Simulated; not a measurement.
**CH6OSSi: trial inputs and their diagnosis**

Aim: try 3 inputs for CH6OSSi as typed, read how each ends, and find what has to change.

Method: the settings change from run to run; program: unnamed code, Gaussian basis.

### Step 1. The geometry

The geometry comes from an earlier relaxation with PBE0-D4 in a triple-zeta def2 set; it is a stationary point, not always the lowest conformer.

SMILES `OC([SiH3])S`, 10 atoms, charge 0, spin multiplicity 1.

Atoms are counted from 1 here; the program's logs count them from 0.

Bond lengths: O1–C2 1.419 Å, O1–H5 0.963 Å, C2–Si3 1.905 Å, C2–S4 1.793 Å, C2–H6 1.097 Å, Si3–H7 1.485 Å, Si3–H8 1.484 Å, Si3–H9 1.490 Å, S4–H10 1.345 Å. Angles: C2–O1–H5 108.2°, O1–C2–Si3 112.3°, O1–C2–S4 109.9°, O1–C2–H6 110.8°, Si3–C2–S4 107.2°, Si3–C2–H6 109.0°, S4–C2–H6 107.5°, C2–Si3–H7 110.6°, C2–Si3–H8 110.0°, C2–Si3–H9 106.7°, H7–Si3–H8 110.6°, H7–Si3–H9 109.4°, H8–Si3–H9 109.4°, C2–S4–H10 97.6°.

As a file:

| atom | x (Å) | y (Å) | z (Å) |
| --- | --- | --- | --- |
| O1 | -1.3679 | 0.6481 | -0.6932 |
| C2 | -0.0110 | 0.4800 | -0.3124 |
| Si3 | 0.2165 | -0.9204 | 0.9592 |
| S4 | 0.9779 | 0.0582 | -1.7475 |
| H5 | -1.8879 | 0.8002 | 0.1032 |
| H6 | 0.3947 | 1.4100 | 0.1052 |
| H7 | 1.5447 | -0.8213 | 1.6149 |
| H8 | 0.0580 | -2.2388 | 0.2972 |
| H9 | -0.8538 | -0.7490 | 1.9815 |
| H10 | 1.0120 | 1.2818 | -2.3051 |

### Step 2. Try 1

Contents of in.yaml:

```yaml
crystal:
  periodic: [false, false, false]
  atoms:
    - {symbol: O, position_ang: [-1.418262, 0.709696, -0.543523]}
    - {symbol: C, position_ang: [0.003121, 0.558965, -0.314238]}
    - {symbol: Si, position_ang: [0.222783, -1.039746, 0.882434]}
    - {symbol: S, position_ang: [1.028462, -0.060530, -1.719645]}
    - {symbol: H, position_ang: [-1.919399, 0.777485, 0.084477]}
    - {symbol: H, position_ang: [0.235500, 1.394828, 0.117536]}
    - {symbol: H, position_ang: [1.530145, -0.850005, 1.689038]}
    - {symbol: H, position_ang: [0.047181, -2.221652, 0.401499]}
    - {symbol: H, position_ang: [-0.778827, -0.856215, 2.023622]}
    - {symbol: H, position_ang: [0.932394, 1.281169, -2.235209]}
basis:
  gaussian: {orbitals: def2-SVPD}
hamiltonian: {xc: {name: wB97M-V}, dispersion: d4}
scf: {lower_state_search: full}
output: {forces: true}
```

Started as:

```console
$ dft run in.yaml --threads 2 --pin off --events-out ev --progress --plain --max-ram 4352MiB
```

The log of the run:

```text
Error: invalid value for `hamiltonian.dispersion`: no damping is tabulated for this functional; type it, or the functional that lends it
```

Wall time 0.05 s (2 threads of Arm Neoverse V1, shared host).

What is wrong: The program refused the input. The dispersion term doesn't go with the functional. Its coordinates are also moved off the relaxed structure. To mend it, leave the dispersion key out, since this functional holds its own nonlocal correlation.

### Step 3. Try 2

Contents of in.yaml:

```yaml
crystal:
  periodic: [false, false, false]
  atoms:
    - {symbol: O, position_ang: [-1.315084, 0.667019, -0.789760]}
    - {symbol: C, position_ang: [-0.097550, 0.567421, -0.251307]}
    - {symbol: Si, position_ang: [0.136834, -1.068438, 1.060638]}
    - {symbol: S, position_ang: [0.734459, -0.100544, -1.731573]}
    - {symbol: H, position_ang: [-1.907710, 0.792389, -0.026391]}
    - {symbol: H, position_ang: [0.445747, 1.439311, 0.039233]}
    - {symbol: H, position_ang: [1.754542, -0.700724, 1.596494]}
    - {symbol: H, position_ang: [0.015512, -2.350550, 0.405451]}
    - {symbol: H, position_ang: [-0.765064, -0.946333, 1.936612]}
    - {symbol: H, position_ang: [0.967861, 1.297486, -2.113597]}
basis:
  gaussian: {orbitals: cc-pVTZ}
total_charge: -1
magnetization: {spin_polarized: true, initial_magnetization: 1}
hamiltonian: {xc: {name: PBE}}
accuracy: high
relax: {f_tol: 0.001, max_steps: 2}
```

Same command.

The log of the run:

```text
Functional definition: PBE
  name "PBE"
  cite "Perdew, Burke & Ernzerhof, Phys. Rev. Lett. 77, 3865 (1996) doi:10.1103/PhysRevLett.77.3865"
  parent pbe
  parameter kappa = 0.804
  parameter beta = 0.06672455060314922
  exchange = pbe_x(kappa = kappa, mu = beta*pi^2/3)
  correlation = pbe_c(beta = beta)
4164 factors; integrals over basis functions are off by at most 2.3e-9 eV
mean field evaluation 1: about -21877.7712 eV, gradient 2.1e1 eV
mean field evaluation 2: about -21874.2453 eV, gradient 3.1e1 eV
mean field evaluation 4: about -21880.6171 eV, gradient 3.5e0 eV
mean field evaluation 8: about -21880.7040 eV, gradient 2.5e-1 eV
mean field evaluation 16: about -21880.7044 eV, gradient 1.9e-4 eV
mean field evaluation 32: about -21878.9787 eV, gradient 4.0e0 eV
mean field -21880.70442284 eV, -804.1010562654 hartree, gradient 5.4e-8 eV, S^2 0.752118; 2 other end points of the search recorded, 0 dependent functions left out
the calculation of the forces begins
reference -21880.70442688 eV, -804.1010564138 hartree; 26, 25 occupied and 186, 187 virtual orbitals, 4164 factors
relax step   1: F+E_penalty+E_count = -21880.70442284 eV  Δ(F+E_penalty+E_count) = +0.000e0 eV  max|allowed force component| = 6.244e0 eV/Å  Δτ_max = 0.0000 Å  (102 SCF iters, accepted)
these checks for a lower state are left out or cut short: starts, cluster_reference, orbital_swaps, neighbouring_geometries, increment
4174 factors; integrals over basis functions are off by at most 3.0e-9 eV
mean field -21882.19026280 eV, -804.1556598767 hartree, gradient 3.4e-8 eV, S^2 0.751750; 0 other end points of the search recorded, 0 dependent functions left out
the calculation of the forces begins
reference -21882.19026684 eV, -804.1556600250 hartree; 26, 25 occupied and 186, 187 virtual orbitals, 4174 factors
relax step   2: F+E_penalty+E_count = -21882.19026280 eV  Δ(F+E_penalty+E_count) = -1.486e0 eV  max|allowed force component| = 2.439e0 eV/Å  Δτ_max = 0.1925 Å  (53 SCF iters, accepted)
Error: geometry relaxation did not converge after 2 steps: max|allowed force component| = 2.44e0 eV/Å (threshold 1.0e-3). Raise `relax.max_steps` over both its present limit and 2, loosen `relax.f_tol`, or start from a geometry closer to equilibrium. Where this run's directory can be resumed (`checkpoint.write`), a resume goes on for up to `relax.max_steps` more
```

It took 75 s on 2 threads of Arm Neoverse V1, shared host; peak memory 1.5 GiB.

What is wrong: The run did not converge. The relaxation is allowed too few steps for its threshold. The start was also shaken off the relaxed geometry, so there is far to go. It also asks for charge -1 and multiplicity 2, another species or state than the molecule above. Fix: raise relax.max_steps, and set charge and spin to those of the species named.

### Step 4. Try 3

Contents of in.yaml:

```yaml
crystal:
  periodic: [false, false, false]
  atoms:
    - {symbol: O, position_ang: [-1.367947, 0.648065, -0.693241]}
    - {symbol: C, position_ang: [-0.010981, 0.480019, -0.312437]}
    - {symbol: Si, position_ang: [0.216513, -0.920430, 0.959236]}
    - {symbol: S, position_ang: [0.977921, 0.058242, -1.747530]}
    - {symbol: H, position_ang: [-1.887942, 0.800205, 0.103152]}
    - {symbol: H, position_ang: [0.394671, 1.410040, 0.105164]}
    - {symbol: H, position_ang: [1.544695, -0.821305, 1.614932]}
    - {symbol: H, position_ang: [0.058014, -2.238751, 0.297197]}
    - {symbol: H, position_ang: [-0.853785, -0.749045, 1.981517]}
    - {symbol: H, position_ang: [1.012042, 1.281761, -2.305090]}
basis:
  gaussian: {orbitals: def2-mTZVPP, fitting: {mean_field: cc-pVTZ-jkfit}}
magnetization: {spin_polarized: true, initial_magnetization: 4}
hamiltonian: {xc: {name: wB97M-V}}
output: {forces: true}
```

Launched as before.

The log of the run (excerpt; [...] marks lines left out):

```text
Functional definition: wB97M-V
  name "wB97M-V"
  cite "Mardirossian & Head-Gordon, J. Chem. Phys. 144, 214110 (2016) doi:10.1063/1.4952647"
  cite "Becke, J. Chem. Phys. 107, 8554 (1997) doi:10.1063/1.475007"
  cite "Vydrov & Van Voorhis, J. Chem. Phys. 133, 244103 (2010) doi:10.1063/1.3521275"
  # Of w^i u^j: cxij and so on, Table III.
[...]
  gx(w, u) = 1 - cx + cx01*u + cx10*w
  gss(w, u) = css00 + css04*u^4 + css10*w + css20*w^2 + css43*w^4*u^3
  gos(w, u) = cos00 + cos10*w + (cos20 + cos21*u)*w^2 + (cos60 + cos61*u)*w^6
[...]
      + integral(e_c_pw_mod_opposite_spin*gos(b97_w_opposite, b97_u_opposite)) + vv10(b, c)
580 factors; integrals over basis functions are off by at most 2.5e-1 eV
580 factors; integrals over basis functions are off by at most 2.3e-6 eV
[...]
Atom 0 at    -1.367947     0.648065    -0.693241 Å, force     1.351320    -0.718432    -2.941934 eV/Å
Atom 1 at    -0.010981     0.480019    -0.312437 Å, force    -0.828909     2.431182    -0.037594 eV/Å
Atom 2 at     0.216513    -0.920430     0.959236 Å, force    -1.233924    -1.081528     1.250702 eV/Å
Atom 3 at     0.977921     0.058242    -1.747530 Å, force     2.974260    -4.925833    -2.260281 eV/Å
Atom 4 at    -1.887942     0.800205     0.103152 Å, force    -1.812260     0.794376     2.878295 eV/Å
Atom 5 at     0.394671     1.410040     0.105164 Å, force    -0.105851     0.285157     1.107537 eV/Å
Atom 6 at     1.544695    -0.821305     1.614932 Å, force     0.178228     0.334757    -0.087731 eV/Å
Atom 7 at     0.058014    -2.238751     0.297197 Å, force    -0.011729     0.336118    -0.138928 eV/Å
Atom 8 at    -0.853785    -0.749045     1.981517 Å, force     0.531332    -0.377310     0.372152 eV/Å
Atom 9 at     1.012042     1.281761    -2.305090 Å, force    -1.042466     2.921513    -0.142218 eV/Å
Dipole moment:     0.152582     0.282565    -0.092614 e Å
```

Wall time 49 s (2 threads of Arm Neoverse V1, shared host); peak memory 0.57 GiB.

Diagnosis: It ended without an error, which proves nothing about the input. The spin is set far too high for this molecule. It asks for 4 unpaired electrons; the ground state has 0. Its energy belongs to an excited spin state, not the ground state. Cure: set initial_magnetization back to that of the ground state.

### Step 5. Summary

| try | level | ended | cause | time |
| --- | --- | --- | --- | --- |
| 1 | wB97M-V/def2-SVPD | refused | the dispersion term doesn't go with the functional | 0.05 s |
| 2 | PBE/cc-pVTZ | not converged | the relaxation is allowed too few steps for its threshold | 75 s |
| 3 | wB97M-V/def2-mTZVPP | converged | the spin is set far too high for this molecule | 49 s |

In words: 1 refused, 1 not converged, 1 converged. A refusal costs next to no computing time. The dangerous case is the input that converges on a wrong geometry, charge, spin, basis or grid: often only a look at the input shows it.
